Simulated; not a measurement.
# Cd4H6S4O19 (CdSO4 with H2O): the cost of one run

Computed with an electronic-structure code (DFT PBE+D3(BJ), scalar-relativistic, plane waves, PAW, unless a step's input says otherwise).

6 further runs of the same task are left out: 6 set aside as unsound or not needed.

**1. The structure to begin with**

Symmetry: P2_1/c, No. 14, monoclinic system. The conventional cell has a = 7.673 Å, b = 7.440 Å, c = 8.188 Å, α = 90.00°, β = 121.96°, γ = 90.00°. Around Cd (site symmetry 1) lie 6 O at 2.27 to 2.41 Å. H (site symmetry 1) has 1 O at 1.00 Å as nearest neighbours. S (site symmetry 1) has 4 O at 1.47 to 1.51 Å as nearest neighbours. Around O (site symmetry 1) lie 1 S at 1.49 Å. O (site symmetry 1) is surrounded by 1 S at 1.51 Å and 1 H at 1.69 Å. Around O (site symmetry 1) lie 1 S at 1.51 Å and 1 H at 1.65 Å. O (site symmetry 1) is surrounded by 1 S at 1.47 Å. Only part of the 9 independent sites is listed.

Structure file:

```xyz
36
Lattice="7.6732 0.0000 0.0595 0.0000 7.4397 0.0000 -4.3875 0.0000 6.9127" Properties=species:S:1:pos:R:3 pbc="T T T"
Cd    3.6258    5.6691    3.8114
Cd   -2.5339    1.9492    6.6172
Cd   -0.3401    1.7707    3.1608
Cd    5.8195    5.4905    0.3550
H     3.5099    4.2341    1.4279
H     1.9695    0.5143    2.0879
H    -0.2243    3.2056    5.5442
H     1.3162    6.9255    4.8843
H     4.7190    3.5510    2.1874
H     0.7604    7.2709    1.3284
H    -1.4334    3.8887    4.7848
H     2.5253    0.1688    5.6438
S     4.5736    0.8843    1.8205
S     0.9059    4.6042    1.6953
S    -1.2879    6.5554    5.1516
S     2.3798    2.8355    5.2769
O     5.7318    7.4226    1.5480
O    -0.2524    3.7028    1.9679
O    -2.4461    0.0171    5.4242
O     3.5380    3.7370    5.0043
O     5.0984    1.9860    2.7094
O     0.3810    5.7059    0.8065
O    -1.8127    5.4537    4.2628
O     2.9046    1.7338    6.1657
O     3.5023    0.1193    2.5589
O     1.9771    3.8392    0.9569
O    -0.2166    7.3204    4.4133
O     1.3086    3.6006    6.0152
O     3.9964    1.4653    0.5942
O     1.4830    5.1851    2.9216
O    -0.7107    5.9745    6.3779
O     1.8026    2.2546    4.0506
O     4.3812    4.4438    1.8821
O     1.0983    0.7240    1.6337
O    -1.0955    2.9959    5.0901
O     2.1874    6.7158    5.3385
```

It goes back to an entry of the Materials Project, which need not be the stable form.

It is the result of an earlier relaxation at this level (volume 11.02 Å³/atom; gap on the mesh: 3.66 eV).

Its energy, with the smearing taken to zero, is -48101.9847 eV for the 36-atom cell on a 4×4×4 mesh; differences below count from it.

**2. Case: 1 of 4 H2O taken out**

What is left holds 4 Cd, 6 H, 4 S, 19 O; the cell stays neutral.

The cell holds 4 Cd, 6 H, 4 S, 19 O: a = 7.673 Å, b = 7.440 Å, c = 8.188 Å, α = 90.00°, β = 121.96°, γ = 90.00°.

**3. Nothing relaxed**

input.yaml

```yaml
crystal:
  lattice:
    - [7.6731732397, 0.0, 0.0594688239]
    - [0.0, 7.4397338545, 0.0]
    - [-4.3875048811, 0.0, 6.9127218377]
  atoms:
    - { symbol: Cd, position: [0.7839387128, 0.7620008737, 0.5446158682] }
    - { symbol: Cd, position: [0.2160612872, 0.2620008737, 0.9553841318] }
    - { symbol: Cd, position: [0.2160612872, 0.2379991263, 0.4553841318] }
    - { symbol: Cd, position: [0.7839387128, 0.7379991263, 0.0446158682] }
    - { symbol: H, position: [0.4272753187, 0.0691237898, 0.2983598074] }
    - { symbol: H, position: [0.4272753187, 0.4308762102, 0.7983598074] }
    - { symbol: H, position: [0.5727246813, 0.9308762102, 0.7016401926] }
    - { symbol: H, position: [0.2079575412, 0.977308011, 0.1903838479] }
    - { symbol: H, position: [0.2079575412, 0.522691989, 0.6903838479] }
    - { symbol: H, position: [0.7920424588, 0.022691989, 0.8096161521] }
    - { symbol: S, position: [0.7429798007, 0.1188643095, 0.2569699883] }
    - { symbol: S, position: [0.2570201993, 0.6188643095, 0.2430300117] }
    - { symbol: S, position: [0.2570201993, 0.8811356905, 0.7430300117] }
    - { symbol: S, position: [0.7429798007, 0.3811356905, 0.7569699883] }
    - { symbol: O, position: [0.87074973, 0.9977035434, 0.216440397] }
    - { symbol: O, position: [0.12925027, 0.4977035434, 0.283559603] }
    - { symbol: O, position: [0.12925027, 0.0022964566, 0.783559603] }
    - { symbol: O, position: [0.87074973, 0.5022964566, 0.716440397] }
    - { symbol: O, position: [0.8842018138, 0.2669491216, 0.3843321267] }
    - { symbol: O, position: [0.1157981862, 0.7669491216, 0.1156678733] }
    - { symbol: O, position: [0.1157981862, 0.7330508784, 0.6156678733] }
    - { symbol: O, position: [0.8842018138, 0.2330508784, 0.8843321267] }
    - { symbol: O, position: [0.6648274603, 0.0160348609, 0.3644505376] }
    - { symbol: O, position: [0.3351725397, 0.5160348609, 0.1355494624] }
    - { symbol: O, position: [0.3351725397, 0.9839651391, 0.6355494624] }
    - { symbol: O, position: [0.6648274603, 0.4839651391, 0.8644505376] }
    - { symbol: O, position: [0.5671881111, 0.1969527496, 0.0810843755] }
    - { symbol: O, position: [0.4328118889, 0.6969527496, 0.4189156245] }
    - { symbol: O, position: [0.4328118889, 0.8030472504, 0.9189156245] }
    - { symbol: O, position: [0.5671881111, 0.3030472504, 0.5810843755] }
    - { symbol: O, position: [0.2769020232, 0.097309932, 0.2339518267] }
    - { symbol: O, position: [0.2769020232, 0.402690068, 0.7339518267] }
    - { symbol: O, position: [0.7230979768, 0.902690068, 0.7660481733] }
basis:
  ecutwfc: 420
kpoints:
  mp_grid: { grid: [4, 4, 4] }
hamiltonian:
  xc: pbe
  dispersion: d3bj
scf:
  occupations: { method: gaussian, width: 0.02 }
output:
  forces: true
  stress: true
  eigenvalues: true
```

Command:

```console
$ dft run input.yaml --threads 8 --pin off --max-ram 16384MiB --backend cpu --events-out ev --progress --plain --runs-dir out
```

Q: Estimate wall time and peak memory on 8 threads of AMD EPYC 9R45 (Zen 5), shared host.

About 11 s, with a peak of 3 GiB.
